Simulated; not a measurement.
# CH4N2Sn: one molecule under many settings

Aim: run CH4N2Sn under a spread of inputs, and see what each costs and gives.

Method: the settings change from run to run; program: unnamed code, Gaussian basis.

1 further run of the same task is left out (for a known fault of the program).

## Step 1: The molecule

The geometry comes from an earlier relaxation with PBE0-D4 in a triple-zeta def2 set; it is a stationary point, not always the lowest conformer. Sn takes a core potential in def2 sets; no spin-orbit term is included.

8 atoms, charge 0, spin multiplicity 1.

Atoms are counted from 1 here; the program's logs count them from 0.

Bond lengths: N1–C2 1.203 Å, N1–H5 1.010 Å, C2–N3 1.228 Å, N3–Sn4 2.433 Å, N3–H6 1.012 Å, Sn4–H7 1.777 Å, Sn4–H8 1.779 Å. Angles: C2–N1–H5 122.7°, N1–C2–N3 171.7°, C2–N3–Sn4 127.1°, C2–N3–H6 119.4°, Sn4–N3–H6 113.4°, N3–Sn4–H7 83.6°, N3–Sn4–H8 83.5°, H7–Sn4–H8 90.7°.

## Step 2: B3LYP5/def2-SVPD

Set apart from the defaults: multiplicity 3, a grid of angular degree 47.

in.yaml

```yaml
crystal:
  periodic: [false, false, false]
  atoms:
    - {symbol: N, position_ang: [0.367993, 2.115658, -1.162125]}
    - {symbol: C, position_ang: [0.405500, 1.142505, -0.455862]}
    - {symbol: N, position_ang: [0.434848, 0.055302, 0.114011]}
    - {symbol: Sn, position_ang: [-1.179665, -1.753252, -0.091702]}
    - {symbol: H, position_ang: [-0.144634, 2.949910, -0.913763]}
    - {symbol: H, position_ang: [1.159820, -0.128608, 0.795865]}
    - {symbol: H, position_ang: [0.264891, -2.785603, -0.026231]}
    - {symbol: H, position_ang: [-1.216552, -1.653212, 1.684009]}
basis:
  gaussian: {orbitals: def2-SVPD, final_grid: {core_spheres: 20, valence_spheres: 16, degree: 47}}
magnetization: {spin_polarized: true, initial_magnetization: 2}
hamiltonian: {xc: {name: B3LYP5}}
```

Run with:

```
$ dft run in.yaml --threads 2 --pin off --events-out ev --progress --plain --max-ram 4352MiB
```

Standard output:

```text
Functional definition: B3LYP5
  name "B3LYP5"
  cite "Stephens, Devlin, Chabalowski & Frisch, J. Phys. Chem. 98, 11623 (1994) doi:10.1021/j100096a001"
  cite "Becke, Phys. Rev. A 38, 3098 (1988) doi:10.1103/PhysRevA.38.3098"
  cite "Lee, Yang & Parr, Phys. Rev. B 37, 785 (1988) doi:10.1103/PhysRevB.37.785"
  cite "Vosko, Wilk & Nusair, Can. J. Phys. 58, 1200 (1980) doi:10.1139/p80-159"
  parameter a0 = 0.2
  parameter ax = 0.72
  parameter ac = 0.81
  exchange = (1 - a0 - ax)*slater_x + ax*b88_x + a0*exact_x
  correlation = (1 - ac)*vwn5_c + ac*lyp_c
1177 factors; their error is unknown
mean field evaluation 1: about -9893.3597 eV, gradient 4.4e1 eV
mean field evaluation 2: about -9795.0135 eV, gradient 1.1e2 eV
mean field evaluation 4: about -9901.5440 eV, gradient 2.3e1 eV
mean field evaluation 8: about -9903.9080 eV, gradient 4.2e-1 eV
mean field evaluation 16: about -9903.9709 eV, gradient 1.1e-3 eV
mean field -9903.97086570 eV, -363.9642161619 hartree, gradient 5.3e-5 eV, S^2 2.003315; 0 other end points of the search recorded, 0 dependent functions left out
reference -9903.97113480 eV, -363.9642260511 hartree; 24, 22 occupied and 100, 102 virtual orbitals, 1177 factors
Total energy: -9903.97113480 eV, -363.9642260511 hartree
```

It took 7.5 s on 2 threads of Arm Neoverse V1, shared host; peak memory 0.42 GiB.

⟨S²⟩ 2.003.

## Step 3: B3LYP/def2-TZVPD

Options: charge -1, multiplicity 2, D3(BJ) with three-body dispersion.

in.yaml: that of step 2 with these lines changed.

```diff
@@ -12,4 +12,5 @@
 basis:
-  gaussian: {orbitals: def2-SVPD, final_grid: {core_spheres: 20, valence_spheres: 16, degree: 47}}
-magnetization: {spin_polarized: true, initial_magnetization: 2}
-hamiltonian: {xc: {name: B3LYP5}}
+  gaussian: {orbitals: def2-TZVPD}
+total_charge: -1
+magnetization: {spin_polarized: true, initial_magnetization: 1}
+hamiltonian: {xc: {name: B3LYP}, dispersion: d3bjatm}
```

Launched as before.

Standard output:

```text
Functional definition: B3LYP
  name "B3LYP"
  cite "Stephens, Devlin, Chabalowski & Frisch, J. Phys. Chem. 98, 11623 (1994) doi:10.1021/j100096a001"
  cite "Becke, Phys. Rev. A 38, 3098 (1988) doi:10.1103/PhysRevA.38.3098"
  cite "Lee, Yang & Parr, Phys. Rev. B 37, 785 (1988) doi:10.1103/PhysRevB.37.785"
  cite "Vosko, Wilk & Nusair, Can. J. Phys. 58, 1200 (1980) doi:10.1139/p80-159"
  parameter a0 = 0.2
  parameter ax = 0.72
  parameter ac = 0.81
  exchange = (1 - a0 - ax)*slater_x + ax*b88_x + a0*exact_x
  correlation = (1 - ac)*vwn_rpa_c + ac*lyp_c
1200 factors; their error is unknown
mean field evaluation 1: about -9911.6799 eV, gradient 3.0e1 eV
mean field evaluation 2: about -9906.5793 eV, gradient 4.6e1 eV
mean field evaluation 4: about -9915.9122 eV, gradient 4.0e0 eV
mean field evaluation 8: about -9915.9882 eV, gradient 1.5e-1 eV
mean field evaluation 16: about -9916.0550 eV, gradient 4.1e-3 eV
mean field evaluation 32: about -9915.5459 eV, gradient 5.4e0 eV
a density is far from that of the atoms, so the factors are made again for it
1557 factors; integrals over basis functions are off by at most 1.1e-3 eV
mean field -9916.05530466 eV, -364.4083111027 hartree, gradient 2.0e-5 eV, S^2 0.752066; 0 other end points of the search recorded, 0 dependent functions left out
reference -9916.05556147 eV, -364.4083205402 hartree; 24, 23 occupied and 179, 180 virtual orbitals, 1557 factors
Total energy: -9916.33767202 eV, -364.4186879117 hartree
```

Run time: 23 s. Hardware: 2 threads of Arm Neoverse V1, shared host; peak memory 0.67 GiB.

⟨S²⟩ 0.752.

## Step 4: PBE-QIDH/def2-mTZVP

Set apart from the defaults: atoms shaken by 0.03 Å.

in.yaml

```yaml
crystal:
  periodic: [false, false, false]
  atoms:
    - {symbol: N, position_ang: [0.374841, 2.104496, -1.164440]}
    - {symbol: C, position_ang: [0.394262, 1.146004, -0.421484]}
    - {symbol: N, position_ang: [0.432177, 0.089183, 0.128046]}
    - {symbol: Sn, position_ang: [-1.186845, -1.761976, -0.110865]}
    - {symbol: H, position_ang: [-0.116229, 2.947897, -0.875079]}
    - {symbol: H, position_ang: [1.149693, -0.074791, 0.797536]}
    - {symbol: H, position_ang: [0.239356, -2.797079, 0.029053]}
    - {symbol: H, position_ang: [-1.187301, -1.657092, 1.686786]}
basis:
  gaussian: {orbitals: def2-mTZVP}
hamiltonian: {xc: {name: PBE-QIDH}}
```

Same command.

Standard output:

```text
Functional definition: PBE-QIDH
  name "PBE-QIDH"
  cite "Brémond, Sancho-García, Pérez-Jiménez & Adamo, J. Chem. Phys. 141, 031101 (2014) doi:10.1063/1.4890314"
  cite "Perdew, Burke & Ernzerhof, Phys. Rev. Lett. 77, 3865 (1996) doi:10.1103/PhysRevLett.77.3865"
  parameter a = 3^(-1/3)
  parameter c = 1/3
  exchange = (1 - a)*pbe_x + a*exact_x
  correlation = (1 - c)*pbe_c + c*(mp2_os + mp2_ss)
1061 factors; integrals over basis functions are off by at most 9.7e-4 eV
mean field evaluation 1: about -9890.3545 eV, gradient 3.8e1 eV
mean field evaluation 2: about -9890.4503 eV, gradient 3.8e1 eV
mean field evaluation 4: about -9893.2170 eV, gradient 3.6e0 eV
mean field evaluation 8: about -9893.2579 eV, gradient 2.4e-1 eV
mean field evaluation 16: about -9893.2583 eV, gradient 5.5e-5 eV
mean field -9893.25832293 eV, -363.5705374764 hartree, gradient 9.4e-6 eV, S^2 0.000000; 0 other end points of the search recorded, 0 dependent functions left out
7 core orbitals not correlated: weight in the atoms' cores, before any rotation towards them, 1.000 or more for the frozen orbitals, at most 0.000 for the correlated occupied ones
reference -9893.25833765 eV, -363.5705380174 hartree; 16, 16 occupied and 82, 82 virtual orbitals, 1061 factors
second order -18.60616301 eV of doubles, -0.00000000 eV of singles
Total energy: -9899.46039199 eV, -363.7984593104 hartree
```

Run time: 2.9 s. Hardware: 2 threads of Arm Neoverse V1, shared host.

## Step 5: revPBE/x2c-TZVPPall

This run has a grid of angular degree 11, the search for lower states set to light.

in.yaml

```yaml
crystal:
  periodic: [false, false, false]
  atoms:
    - {symbol: N, position_ang: [0.367993, 2.115658, -1.162125]}
    - {symbol: C, position_ang: [0.405500, 1.142505, -0.455862]}
    - {symbol: N, position_ang: [0.434848, 0.055302, 0.114011]}
    - {symbol: Sn, position_ang: [-1.179665, -1.753252, -0.091702]}
    - {symbol: H, position_ang: [-0.144634, 2.949910, -0.913763]}
    - {symbol: H, position_ang: [1.159820, -0.128608, 0.795865]}
    - {symbol: H, position_ang: [0.264891, -2.785603, -0.026231]}
    - {symbol: H, position_ang: [-1.216552, -1.653212, 1.684009]}
basis:
  gaussian: {orbitals: x2c-TZVPPall, final_grid: {core_spheres: 5, valence_spheres: 4, degree: 11}}
hamiltonian: {xc: {name: revPBE}}
scf: {lower_state_search: light}
output: {forces: true}
```

Launched as before.

Standard output:

```text
Functional definition: revPBE
  name "revPBE"
  cite "Zhang & Yang, Phys. Rev. Lett. 80, 890 (1998) doi:10.1103/PhysRevLett.80.890"
  cite "Perdew, Burke & Ernzerhof, Phys. Rev. Lett. 77, 3865 (1996) doi:10.1103/PhysRevLett.77.3865"
  parameter kappa = 1.245
  parameter beta = 0.06672455060314922
  exchange = pbe_x(kappa = kappa, mu = beta*pi^2/3)
  correlation = pbe_c(beta = beta)
1294 factors; their error is unknown
mean field evaluation 1: about -172144.7421 eV, gradient 6.9e1 eV
mean field evaluation 2: about -172125.1291 eV, gradient 1.1e2 eV
mean field evaluation 4: about -172153.8198 eV, gradient 9.9e0 eV
mean field evaluation 8: about -172154.0322 eV, gradient 1.2e-1 eV
mean field evaluation 16: about -172154.0071 eV, gradient 8.2e-3 eV
mean field -172154.00711557 eV, -6326.5430713201 hartree, gradient 2.2e-5 eV, S^2 0.000000; 0 other end points of the search recorded, 0 dependent functions left out
the calculation of the forces begins
reference -172154.00717741 eV, -6326.5430735925 hartree; 37, 37 occupied and 172, 172 virtual orbitals, 1294 factors
Total energy: -172154.00717741 eV, -6326.5430735925 hartree
Relativity: scalar
Atom 0 at     0.367993     2.115658    -1.162125 Å, force     0.078364     0.864056    -0.833965 eV/Å
Atom 1 at     0.405500     1.142505    -0.455862 Å, force     0.109978    -0.055660     0.336225 eV/Å
Atom 2 at     0.434848     0.055302     0.114011 Å, force    -0.051386    -0.730936     0.301200 eV/Å
Atom 3 at    -1.179665    -1.753252    -0.091702 Å, force    -0.393355    -0.079328    -0.288724 eV/Å
Atom 4 at    -0.144634     2.949910    -0.913763 Å, force    -0.164332     0.258794    -0.014991 eV/Å
Atom 5 at     1.159820    -0.128608     0.795865 Å, force     0.204015    -0.094065     0.230629 eV/Å
Atom 6 at     0.264891    -2.785603    -0.026231 Å, force     0.182319    -0.148651     0.008112 eV/Å
Atom 7 at    -1.216552    -1.653212     1.684009 Å, force     0.034398    -0.014211     0.261513 eV/Å
Dipole moment:     0.286317     0.887563     0.085558 e Å
```

It took 2.4 s on 2 threads of Arm Neoverse V1, shared host.

Largest force 1.203 eV/Å, dipole 4.50 D.

(Continued in part 2 of 2.)
